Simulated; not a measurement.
# Ti2Ga3: one candidate structure, part 2 of 3

Aim: relax Ti2Ga3 from this start, structure reported for this formula (P4/m, No. 83), and see where it ends.

DFT PBE, scalar-relativistic, plane waves, PAW. The steps go on from the part before.

## Step 3: Full relaxation

input.yaml

```yaml
crystal:
  lattice:
    - [6.284, 0.0, 0.0]
    - [0.0, 6.284, 0.0]
    - [0.0, 0.0, 4.01]
  atoms:
    - { symbol: Ti, position: [0.309, 0.125, 0.5] }
    - { symbol: Ti, position: [0.875, 0.309, 0.5] }
    - { symbol: Ti, position: [0.691, 0.875, 0.5] }
    - { symbol: Ti, position: [0.125, 0.691, 0.5] }
    - { symbol: Ga, position: [0.0, 0.0, 0.0] }
    - { symbol: Ga, position: [0.5, 0.5, 0.5] }
    - { symbol: Ga, position: [0.186, 0.391, 0.0] }
    - { symbol: Ga, position: [0.609, 0.186, 0.0] }
    - { symbol: Ga, position: [0.814, 0.609, 0.0] }
    - { symbol: Ga, position: [0.391, 0.814, 0.0] }
basis:
  ecutwfc: 420
kpoints:
  mp_grid: { grid: [6, 6, 10] }
hamiltonian:
  xc: pbe
scf:
  occupations: { method: gaussian, width: 0.1 }
output:
  forces: true
  stress: true
  eigenvalues: true
relax:
  adjacent_minimum: "off"
  f_tol: 0.01
  max_steps: 80
  cell: { stress_tol: 0.05 }
```

Run with:

```sh
$ dft run input.yaml --threads 1 --pin off --max-ram 2560MiB --backend cpu --events-out ev --progress --plain --runs-dir out
```

The log of the run:

```text
Warning: RAYON_NUM_THREADS=1 ignored (pool sized by the plan → 1); use --threads N
Engine: dft, aarch64-unknown-linux-gnu
Pseudopotentials: kind: paw
Pseudopotential: Ti, paw, valence charge 12, recommended cutoff 420 eV (normal), Ti.paw
Pseudopotential: Ga, paw, valence charge 13, recommended cutoff 420 eV (normal), Ga.paw
Functional definition: PBE
  parameter kappa = 0.804
  parameter beta = 0.06672455060314922
  exchange = pbe_x(kappa = kappa, mu = beta*pi^2/3)
  correlation = pbe_c(beta = beta)
Crystal: 10 atoms, lattice volume = 158.350 Å³
Basis set: ecut = 420 eV, 3089 PW (Γ), exchange–correlation on 90×90×54 points (8 copies of the dense FFT grid, shifted against one another)
Bands: 76, of which v1, the nominal top of the filled ones, is band 63 counted from 1 (62 counted from 0)
Symmetry: 8 space group operations
Space group: P4/m (ITA 83), of the structure as read, at distance tolerance 5.4e-5 Å
k-points: 66 of 360
Non-local potential: Ti, projectors of the file, l = 0: 3, l = 1: 2, l = 2: 3, l = 3: 1
Non-local potential: Ga, projectors of the file, l = 0: 2, l = 1: 2, l = 2: 3, l = 3: 1
PAW form: soft (Blöchl's): semilocal exchange-correlation on the pseudo side does not see the compensation charge
PAW one-centre angular grid: Ti, 590 points (default); XC on 64 Gauss nodes
PAW one-centre angular grid: Ga, 590 points (default); XC on 64 Gauss nodes
Initial density: superposition of atomic densities (neutral atoms: chi_scale 0, normalization atom), corrected by the library's trained network
Initial wavefunctions: pseudopotential atomic-orbital guess
Functional: x = pbe(κ = 0.804, μ = 0.2195149727645171), c = pbe(β = 0.06672455060314922)
SCF iter   1: F=—  HF=-32701.348560 eV  |F-HF|=—  |Δ(HF+E_count)|=         —  Δρ=3.18e-3  dr2=1.77e-2  ethr=1.77e-3  ⟨swp⟩=6.0  Hψ=20313  notcnv=0
preconditioner: auto → Kerker (q_TF=auto, 2.626 Å⁻¹)  [metal: Δε(μ)=0.004 eV  Ē_g=12.179 eV  σ=0.100 eV  W_gap=0.02  n_scr=46 (ndim 8)  ℏωp=28.6 eV  f_vac=0.000  D(μ)=6.27/eV (n_scr^D=46)]
SCF iter   2: F=—  HF=-32701.347931 eV  |F-HF|=—  |Δ(HF+E_count)|=   6.29e-4  Δρ=1.79e-3  dr2=6.15e-3  ethr=1.40e-5  ⟨swp⟩=1.0  Hψ=5808  notcnv=0
SCF iter   3: F=—  HF=-32701.347974 eV  |F-HF|=—  |Δ(HF+E_count)|=   4.29e-5  Δρ=4.49e-4  dr2=6.73e-4  ethr=4.88e-6  ⟨swp⟩=2.0  Hψ=5667  notcnv=0
SCF iter   4: F=—  HF=-32701.347842 eV  |F-HF|=—  |Δ(HF+E_count)|=   1.32e-4  Δρ=1.79e-4  dr2=9.08e-5  ethr=5.34e-7  ⟨swp⟩=2.0  Hψ=7819  notcnv=0
SCF iter   5: F=—  HF=-32701.347671 eV  |F-HF|=—  |Δ(HF+E_count)|=   1.71e-4  Δρ=8.41e-5  dr2=1.76e-5  ethr=7.21e-8  ⟨swp⟩=2.0  Hψ=7764  notcnv=0
SCF iter   6: F=—  HF=-32701.347668 eV  |F-HF|=—  |Δ(HF+E_count)|=   2.40e-6  Δρ=2.47e-5  dr2=1.32e-6  ethr=1.39e-8  ⟨swp⟩=2.0  Hψ=5850  notcnv=0
SCF iter   7: F=-32701.347668 eV  HF=-32701.347668 eV  |F-HF|=2.52e-8  |Δ(HF+E_count)|=   3.94e-8  Δρ=6.33e-6  dr2=7.57e-8  ethr=7.94e-11  ⟨swp⟩=7.3  Hψ=22294  notcnv=0
SCF 1 converged in 7 iterations: F = -32701.347668 eV  dr2 = 7.57e-8
relax step   1: F+E_penalty+E_count = -32701.34766842 eV  Δ(F+E_penalty+E_count) = +0.000e0 eV  max|allowed force component| = 2.578e-1 eV/Å  Δτ_max = 0.0000 Å  P = +0.282 GPa  Ω = 158.350 Å³  (7 SCF iters, dr2 threshold 1.00e-7 eV, accepted)
Crystal: 10 atoms, lattice volume = 158.686 Å³
Initial density: handed on by an earlier stage of this run
Initial wavefunctions: those handed on with the density
iter 1 solved again at ethr=7.67e-5 eV; its pass at ethr=3.10e-3 eV (dr2=9.66e-2 eV) is discarded
SCF iter   1: F=—  HF=-32701.390463 eV  |F-HF|=—  |Δ(HF+E_count)|=         —  Δρ=7.01e-3  dr2=9.68e-2  ethr=7.67e-5  ⟨swp⟩=1.0  Hψ=18126  notcnv=0
preconditioner: auto → Kerker (q_TF=auto, 2.625 Å⁻¹)  [metal: Δε(μ)=0.013 eV  Ē_g=12.197 eV  σ=0.100 eV  W_gap=0.08  n_scr=46 (ndim 8)  ℏωp=28.6 eV  f_vac=0.000  D(μ)=5.95/eV (n_scr^D=46)]
SCF iter   2: F=—  HF=-32701.380970 eV  |F-HF|=—  |Δ(HF+E_count)|=   9.49e-3  Δρ=4.05e-3  dr2=4.63e-2  ethr=7.67e-5  ⟨swp⟩=1.0  Hψ=5016  notcnv=0
SCF iter   3: F=—  HF=-32701.371934 eV  |F-HF|=—  |Δ(HF+E_count)|=   9.04e-3  Δρ=6.78e-4  dr2=1.47e-3  ethr=3.68e-5  ⟨swp⟩=2.0  Hψ=5981  notcnv=0
SCF iter   4: F=—  HF=-32701.371753 eV  |F-HF|=—  |Δ(HF+E_count)|=   1.81e-4  Δρ=3.15e-4  dr2=1.44e-4  ethr=1.17e-6  ⟨swp⟩=2.0  Hψ=8142  notcnv=0
SCF iter   5: F=—  HF=-32701.371617 eV  |F-HF|=—  |Δ(HF+E_count)|=   1.36e-4  Δρ=1.60e-4  dr2=6.22e-5  ethr=1.14e-7  ⟨swp⟩=2.0  Hψ=7894  notcnv=0
SCF iter   6: F=—  HF=-32701.371599 eV  |F-HF|=—  |Δ(HF+E_count)|=   1.78e-5  Δρ=4.26e-5  dr2=6.04e-6  ethr=4.94e-8  ⟨swp⟩=2.0  Hψ=8129  notcnv=0
SCF iter   7: F=-32701.371598 eV  HF=-32701.371598 eV  |F-HF|=1.51e-7  |Δ(HF+E_count)|=   1.01e-6  Δρ=1.05e-5  dr2=2.46e-7  ethr=7.94e-10  ⟨swp⟩=6.6  Hψ=20869  notcnv=0
SCF 2 converged in 7 iterations: F = -32701.371598 eV  dr2 = 2.46e-7
relax step   2: F+E_penalty+E_count = -32701.37159791 eV  Δ(F+E_penalty+E_count) = -2.393e-2 eV  max|allowed force component| = 1.946e-1 eV/Å  Δτ_max = 0.0594 Å  P = +0.030 GPa  Ω = 158.686 Å³  energy of the carried Pulay correction = -9.577e-5 eV  (7 SCF iters, dr2 threshold 1.00e-6 eV, accepted)
Crystal: 10 atoms, lattice volume = 158.793 Å³
iter 1 solved again at ethr=1.10e-5 eV; its pass at ethr=3.10e-3 eV (dr2=1.39e-2 eV) is discarded
SCF iter   1: F=—  HF=-32701.383127 eV  |F-HF|=—  |Δ(HF+E_count)|=         —  Δρ=2.43e-3  dr2=1.39e-2  ethr=1.10e-5  ⟨swp⟩=1.2  Hψ=16803  notcnv=0
preconditioner: auto → Kerker (q_TF=auto, 2.625 Å⁻¹)  [metal: Δε(μ)=0.020 eV  Ē_g=12.198 eV  σ=0.100 eV  W_gap=0.11  n_scr=46 (ndim 8)  ℏωp=28.6 eV  f_vac=0.000  D(μ)=6.21/eV (n_scr^D=46)]
SCF iter   2: F=—  HF=-32701.381646 eV  |F-HF|=—  |Δ(HF+E_count)|=   1.48e-3  Δρ=1.41e-3  dr2=6.70e-3  ethr=1.10e-5  ⟨swp⟩=1.0  Hψ=5016  notcnv=0
SCF iter   3: F=—  HF=-32701.380240 eV  |F-HF|=—  |Δ(HF+E_count)|=   1.41e-3  Δρ=2.49e-4  dr2=2.04e-4  ethr=5.32e-6  ⟨swp⟩=2.0  Hψ=5993  notcnv=0
SCF iter   4: F=—  HF=-32701.380156 eV  |F-HF|=—  |Δ(HF+E_count)|=   8.43e-5  Δρ=1.22e-4  dr2=2.24e-5  ethr=1.62e-7  ⟨swp⟩=2.0  Hψ=8143  notcnv=0
SCF iter   5: F=—  HF=-32701.380144 eV  |F-HF|=—  |Δ(HF+E_count)|=   1.18e-5  Δρ=5.83e-5  dr2=8.72e-6  ethr=1.78e-8  ⟨swp⟩=2.0  Hψ=8120  notcnv=0
SCF iter   6: F=-32701.380141 eV  HF=-32701.380142 eV  |F-HF|=5.34e-7  |Δ(HF+E_count)|=   2.44e-6  Δρ=1.64e-5  dr2=8.75e-7  ethr=7.94e-10  ⟨swp⟩=3.9  Hψ=20766  notcnv=0
SCF 3 converged in 6 iterations: F = -32701.380141 eV  dr2 = 8.75e-7
relax step   3: F+E_penalty+E_count = -32701.38014117 eV  Δ(F+E_penalty+E_count) = -8.543e-3 eV  max|allowed force component| = 1.743e-2 eV/Å  Δτ_max = 0.0211 Å  P = -0.054 GPa  Ω = 158.793 Å³  energy of the carried Pulay correction = -1.261e-4 eV  (6 SCF iters, dr2 threshold 1.00e-6 eV, accepted)
Crystal: 10 atoms, lattice volume = 158.706 Å³
iter 1 solved again at ethr=6.67e-8 eV; its pass at ethr=3.10e-3 eV (dr2=8.41e-5 eV) is discarded
SCF iter   1: F=—  HF=-32701.380407 eV  |F-HF|=—  |Δ(HF+E_count)|=         —  Δρ=2.02e-4  dr2=8.32e-5  ethr=6.67e-8  ⟨swp⟩=2.2  Hψ=17190  notcnv=0
preconditioner: auto → Kerker (q_TF=auto, 2.625 Å⁻¹)  [metal: Δε(μ)=0.017 eV  Ē_g=12.192 eV  σ=0.100 eV  W_gap=0.10  n_scr=46 (ndim 8)  ℏωp=28.6 eV  f_vac=0.000  D(μ)=6.14/eV (n_scr^D=46)]
SCF iter   2: F=—  HF=-32701.380345 eV  |F-HF|=—  |Δ(HF+E_count)|=   6.17e-5  Δρ=1.15e-4  dr2=3.60e-5  ethr=6.61e-8  ⟨swp⟩=1.0  Hψ=5018  notcnv=0
SCF iter   3: F=—  HF=-32701.380328 eV  |F-HF|=—  |Δ(HF+E_count)|=   1.70e-5  Δρ=2.21e-5  dr2=1.46e-6  ethr=2.86e-8  ⟨swp⟩=2.0  Hψ=6071  notcnv=0
SCF iter   4: F=—  HF=-32701.380327 eV  |F-HF|=—  |Δ(HF+E_count)|=   1.36e-6  Δρ=1.31e-5  dr2=1.95e-7  ethr=1.16e-9  ⟨swp⟩=2.0  Hψ=8143  notcnv=0
SCF iter   5: F=—  HF=-32701.380326 eV  |F-HF|=—  |Δ(HF+E_count)|=   1.26e-7  Δρ=4.29e-6  dr2=2.79e-8  ethr=1.55e-10  ⟨swp⟩=2.0  Hψ=8110  notcnv=0
SCF iter   6: F=-32701.380326 eV  HF=-32701.380326 eV  |F-HF|=1.50e-9  |Δ(HF+E_count)|=   5.77e-9  Δρ=1.18e-6  dr2=3.32e-9  ethr=1.51e-11  ⟨swp⟩=4.0  Hψ=16749  notcnv=0
SCF 4 converged in 6 iterations: F = -32701.380326 eV  dr2 = 3.32e-9
relax step   4: F+E_penalty+E_count = -32701.38032643 eV  Δ(F+E_penalty+E_count) = -1.853e-4 eV  max|allowed force component| = 3.531e-3 eV/Å  Δτ_max = 0.0018 Å  P = +0.006 GPa  Ω = 158.706 Å³  energy of the carried Pulay correction = -1.016e-4 eV  (6 SCF iters, dr2 threshold 1.90e-8 eV, accepted)
Initial wavefunctions: pseudopotential atomic-orbital guess (no wavefunctions were taken with the density)
iter 1 solved again at ethr=4.87e-9 eV; its pass at ethr=3.10e-3 eV (dr2=6.14e-6 eV) is discarded
SCF iter   1: F=—  HF=-32701.380413 eV  |F-HF|=—  |Δ(HF+E_count)|=         —  Δρ=1.36e-4  dr2=6.15e-7  ethr=4.87e-9  ⟨swp⟩=3.4  Hψ=34780  notcnv=0
preconditioner: auto → Kerker (q_TF=auto, 2.625 Å⁻¹)  [metal: Δε(μ)=0.017 eV  Ē_g=12.194 eV  σ=0.100 eV  W_gap=0.09  n_scr=46 (ndim 8)  ℏωp=28.6 eV  f_vac=0.000  D(μ)=6.14/eV (n_scr^D=46)]
SCF iter   2: F=—  HF=-32701.380419 eV  |F-HF|=—  |Δ(HF+E_count)|=   5.84e-6  Δρ=6.91e-5  dr2=1.66e-7  ethr=4.88e-10  ⟨swp⟩=1.7  Hψ=5663  notcnv=0
SCF iter   3: F=—  HF=-32701.380442 eV  |F-HF|=—  |Δ(HF+E_count)|=   2.29e-5  Δρ=2.39e-6  dr2=2.66e-9  ethr=1.32e-10  ⟨swp⟩=2.2  Hψ=7987  notcnv=0
SCF iter   4: F=—  HF=-32701.380442 eV  |F-HF|=—  |Δ(HF+E_count)|=   7.97e-9  Δρ=4.80e-7  dr2=3.09e-10  ethr=2.11e-12  ⟨swp⟩=2.0  Hψ=8139  notcnv=0
iter 5 did not close the SCF: its close was put off for the readings that it lacked (scf_convergence_deferred on its scf_iter line)
SCF iter   5: F=-32701.380442 eV  HF=-32701.380442 eV  |F-HF|=1.46e-11  |Δ(HF+E_count)|=  2.40e-10  Δρ=1.57e-7  dr2=5.96e-11  ethr=1.00e-12  ⟨swp⟩=1.0  Hψ=5016  notcnv=0
iter 6 did not close the SCF: its close was put off for the readings that it lacked (scf_convergence_deferred on its scf_iter line)
SCF iter   6: F=-32701.380442 eV  HF=-32701.380442 eV  |F-HF|=1.09e-11  |Δ(HF+E_count)|=  1.46e-11  Δρ=6.05e-8  dr2=7.62e-12  ethr=1.00e-12  ⟨swp⟩=1.0  Hψ=5016  notcnv=0
iter 7 did not close the SCF: its close was put off for the readings that it lacked (scf_convergence_deferred on its scf_iter line)
SCF iter   7: F=-32701.380442 eV  HF=-32701.380442 eV  |F-HF|=0.00e0  |Δ(HF+E_count)|=    0.00e0  Δρ=3.77e-8  dr2=1.81e-12  ethr=1.00e-12  ⟨swp⟩=1.0  Hψ=5016  notcnv=0
iter 8 did not close the SCF: its close was put off for the readings that it lacked (scf_convergence_deferred on its scf_iter line)
SCF iter   8: F=-32701.380442 eV  HF=-32701.380442 eV  |F-HF|=1.09e-11  |Δ(HF+E_count)|=  1.09e-11  Δρ=1.21e-8  dr2=2.86e-13  ethr=1.00e-12  ⟨swp⟩=1.0  Hψ=5016  notcnv=0
SCF iter   9: F=-32701.380442 eV  HF=-32701.380442 eV  |F-HF|=0.00e0  |Δ(HF+E_count)|=  1.09e-11  Δρ=5.38e-9  dr2=5.29e-14  ethr=1.00e-12  ⟨swp⟩=2.0  Hψ=12329  notcnv=0
SCF 5 converged in 9 iterations: F = -32701.380442 eV  dr2 = 5.29e-14
relax step   5: F+E_penalty+E_count = -32701.38044219 eV  Δ(F+E_penalty+E_count) = -1.158e-4 eV  max|allowed force component| = 3.534e-3 eV/Å  Δτ_max = 0.0000 Å  P = +0.006 GPa  Ω = 158.706 Å³  stress off target by 1.00e-2 GPa  SCF on the basis re-selected at this cell (its energy is not comparable with the rows above)  (9 SCF iters)
basis re-selected at this cell: Δ(F+E_penalty+E_count) = -1.158e-4 eV, ΔP = -0.001 GPa vs the last step (what re-selecting the basis moved, of the pressure what is left beyond the Pulay correction that the steps carried, after the strain that the cell walked since its last selection, with what the two solves' SCF thresholds leave and, on support functions, any second-order correction that the steps lacked; it is no measure of the basis error at this ecutwfc). This SCF's stress stands 1.00e-2 GPa from its target on what of the cell is left free (relax.cell.stress_tol is 5.00e-2 GPa) and its largest allowed force component is 3.53e-3 eV/Å (relax.f_tol is 1.00e-2 eV/Å): within both
SCF converged after 9 iterations
Free energy (F): -32701.380442 eV
Harris-Foulkes:  -32701.380442 eV  (|F-HF|=0.00e0)
Internal energy: -32701.349735 eV  (E = F + TS)
E sigma→0 (E₀):  -32701.365089 eV
Entropy (-TS):   -0.030707 eV (-3.071 meV/atom)
Fermi energy:    13.106599 eV
--- Per-component energies (eV) ---
  E_band       = -592.620021
  E_kinetic    = 1791.326263
  E_local      = -13056.568074  (includes V_loc(G=0)·N_el)
  E_nonlocal   = 2571.916105
  E_hartree    = 6039.225744
  E_xc         = -811.821113
  E_vxc        = -845.588732  (∫ρ·V_xc dr)
  E_paw        = -16112.725388  (= ΣΔE_a)
  E_vpaw       = -3132.156989  (= ΣTr[D̂ρ^β])
  E_aug_tail   = -0.000075  (compensation charges beyond the density's cutoff)
  E_ewald      = -13122.703196
  E_smearing   = -0.030707  (= −TS)
  E_closure    = -0.000000  (closes the sum)
  Σ components = -32701.380442   (vs F -32701.380442, Δ=0.00e0)
--- Forces (eV/Å), atoms counted from 1 ---
  atom   1  Ti     0.00099393     0.00076311     0.00000000
  atom   2  Ti    -0.00076311     0.00099393     0.00000000
  atom   3  Ti    -0.00099393    -0.00076311     0.00000000
  atom   4  Ti     0.00076311    -0.00099393     0.00000000
  atom   5  Ga    -0.00000000     0.00000000     0.00000000
  atom   6  Ga     0.00000000     0.00000000     0.00000000
  atom   7  Ga    -0.00175280     0.00353426     0.00000000
  atom   8  Ga    -0.00353426    -0.00175280     0.00000000
  atom   9  Ga     0.00175280    -0.00353426     0.00000000
  atom  10  Ga     0.00353426     0.00175280     0.00000000
  max |Σ_I F_I| component: 3.04e-18 eV/Å
--- Stress (GPa, compression-positive) ---
        0.003764       0.000000       0.000000
       -0.000000       0.003764       0.000000
        0.000000       0.000000       0.010007
  P = ⅓ Tr σ = 0.0058 GPa (0.058 kbar)
--- Band table (eV; the first three rows and the last of 66) ---
  k-point 0: bands = ["-43.7066", "-43.6699", "-43.6699", "-43.6680", "-20.0876", "-20.0746", "-20.0488", "-20.0488", "-20.0470", "-20.0383", "-20.0015", "-20.0015", "-19.8815", "-19.8451", "-19.7740", "-19.7740", "-1.7951", "-1.6916", "-1.6846", "-1.6846", "-1.6241", "-1.5938", "-1.5857", "-1.5744", "-1.5716", "-1.5714", "-1.5714", "-1.5598", "-1.5485", "-1.5315", "-1.5315", "-1.5030", "-1.4860", "-1.4860", "-1.4727", "-1.4555", "-1.4384", "-1.4157", "-1.4157", "-1.3787", "-1.3781", "-1.3621", "-1.3621", "-1.3323", "-1.3323", "-1.3198", "2.4520", "5.8554", "6.4223", "6.4223", "6.4412", "8.9007", "10.0159", "10.0159", "10.5409", "11.5638", "11.5824", "11.7143", "12.2559", "12.5064", "12.5064", "12.6341", "12.6341", "12.7969", "14.0510", "14.0648", "14.2452", "14.2452", "14.4610", "14.6703", "14.7796", "14.7796", "15.1487", "15.2515", "16.1059", "16.2730"]
  k-point 1: bands = ["-43.7066", "-43.6699", "-43.6699", "-43.6679", "-20.0896", "-20.0744", "-20.0502", "-20.0502", "-20.0484", "-20.0380", "-20.0013", "-20.0013", "-19.8814", "-19.8450", "-19.7740", "-19.7740", "-1.7937", "-1.6852", "-1.6834", "-1.6834", "-1.6223", "-1.5934", "-1.5897", "-1.5828", "-1.5725", "-1.5690", "-1.5690", "-1.5571", "-1.5380", "-1.5332", "-1.5332", "-1.5118", "-1.4846", "-1.4846", "-1.4725", "-1.4459", "-1.4416", "-1.4155", "-1.4155", "-1.3785", "-1.3762", "-1.3650", "-1.3650", "-1.3338", "-1.3338", "-1.3208", "2.5476", "5.9081", "6.4651", "6.4983", "6.4983", "8.8221", "10.0633", "10.0633", "10.5742", "10.7577", "11.5502", "11.7040", "12.1430", "12.1430", "12.7015", "12.8109", "12.8656", "12.8656", "13.6510", "14.2744", "14.3198", "14.3198", "14.3666", "14.7101", "14.7101", "14.7282", "15.3545", "15.4168", "16.1429", "16.2627"]
  k-point 2: bands = ["-43.7064", "-43.6697", "-43.6697", "-43.6678", "-20.0948", "-20.0738", "-20.0540", "-20.0540", "-20.0520", "-20.0372", "-20.0007", "-20.0007", "-19.8811", "-19.8448", "-19.7738", "-19.7738", "-1.7899", "-1.6792", "-1.6792", "-1.6672", "-1.6181", "-1.6085", "-1.5926", "-1.5836", "-1.5737", "-1.5643", "-1.5643", "-1.5511", "-1.5364", "-1.5364", "-1.5276", "-1.5232", "-1.4809", "-1.4809", "-1.4721", "-1.4511", "-1.4274", "-1.4156", "-1.4156", "-1.3779", "-1.3765", "-1.3765", "-1.3708", "-1.3337", "-1.3337", "-1.3240", "2.8285", "6.0496", "6.5267", "6.7144", "6.7144", "8.4072", "10.0510", "10.1835", "10.1835", "10.6724", "11.2754", "11.5194", "11.6351", "11.6351", "12.8412", "12.8600", "13.0345", "13.0345", "13.2999", "14.2265", "14.4499", "14.4499", "14.5986", "14.5986", "14.6653", "14.8258", "15.5737", "15.5783", "15.9971", "15.9971"]
  k-point 65: bands = ["-43.6872", "-43.6865", "-43.6865", "-43.6517", "-20.0841", "-20.0841", "-20.0835", "-20.0459", "-20.0405", "-20.0266", "-20.0266", "-19.9707", "-19.8846", "-19.8846", "-19.8097", "-19.7349", "-1.6964", "-1.6861", "-1.6861", "-1.6757", "-1.6229", "-1.6033", "-1.5961", "-1.5916", "-1.5916", "-1.5866", "-1.5612", "-1.5612", "-1.5527", "-1.5527", "-1.5142", "-1.5104", "-1.4774", "-1.4598", "-1.4520", "-1.4520", "-1.4159", "-1.4159", "-1.4123", "-1.4045", "-1.3933", "-1.3933", "-1.3882", "-1.3495", "-1.3393", "-1.2326", "5.6026", "5.6617", "5.6809", "5.6809", "6.3884", "9.0051", "9.0051", "9.7210", "10.8455", "10.8455", "10.9103", "11.9061", "12.3263", "12.3608", "12.3608", "12.4067", "12.4412", "12.6297", "12.6297", "14.2874", "14.2874", "14.3475", "14.7055", "14.7055", "14.7454", "14.7699", "14.9810", "15.2775", "15.8001", "16.2137"]
--- Relaxed structure (4 steps of the walk, 4 accepted, 1 SCFs on fresh bases) ---
  F+E_penalty+E_count = -32701.38044219 eV   max|allowed force component| = 3.534e-3 eV/Å   (the final SCF, on the basis selected at the relaxed cell)
  cell:  # Å, volume = 158.7064 Å³
    - [6.300412738237236, -1.6106589244879708e-32, 0.0]
    - [-1.6106589244879708e-32, 6.300412738237236, 0.0]
    - [0.0, 0.0, 3.9981268736118865]
  atoms:
    - { symbol: Ti, position: [0.3034301368175086, 0.1270169268724525, 0.4999999999999999] }
    - { symbol: Ti, position: [0.8729830731275474, 0.3034301368175086, 0.4999999999999999] }
    - { symbol: Ti, position: [0.6965698631824913, 0.8729830731275474, 0.4999999999999999] }
    - { symbol: Ti, position: [0.1270169268724525, 0.6965698631824913, 0.4999999999999999] }
    - { symbol: Ga, position: [1.7253376392194532e-20, 1.725337639219547e-20, 0.0] }
    - { symbol: Ga, position: [0.49999999999999994, 0.49999999999999994, 0.4999999999999999] }
    - { symbol: Ga, position: [0.18254032297258962, 0.39557441899191476, 0.0] }
    - { symbol: Ga, position: [0.6044255810080852, 0.18254032297258962, 0.0] }
    - { symbol: Ga, position: [0.8174596770274103, 0.6044255810080852, 0.0] }
    - { symbol: Ga, position: [0.39557441899191476, 0.8174596770274103, 0.0] }
```

Wall time 5.5 min (1 thread of Arm Neoverse V2, shared host); peak memory 0.81 GiB.

The steps of the relaxation:

```
step  E - E(step 1) (eV/cell)  largest force component (eV/Å)  pressure (GPa)  volume (Å³)
   1                   0.0000                          0.2578            0.28       158.35
   2                  -0.0239                          0.1946            0.03       158.69
   3                  -0.0325                          0.0174           -0.05       158.79
   4                  -0.0327                          0.0035            0.01       158.71
   5                  -0.0328                          0.0035            0.01       158.71
```

Step 1 is the start. Step 5 repeats the geometry before it on a plane-wave basis chosen anew for that cell, so its energy need not be comparable with the rows above.

|  | before | after | change |
| --- | --- | --- | --- |
| a (Å) | 6.284 | 6.300 | +0.3 % |
| b (Å) | 6.284 | 6.300 | +0.3 % |
| c (Å) | 4.010 | 3.998 | -0.3 % |
| volume (Å³/atom) | 15.83 | 15.87 | +0.2 % |
| shortest distance (Å) | 2.645 | 2.650 | +0.2 % |
| space group (0.01 Å) | P4/m | P4/m | same |

Forces and stress were held to the start's 8 operations: a distortion of lower symmetry was not tested.

[end of part 2 of 3]
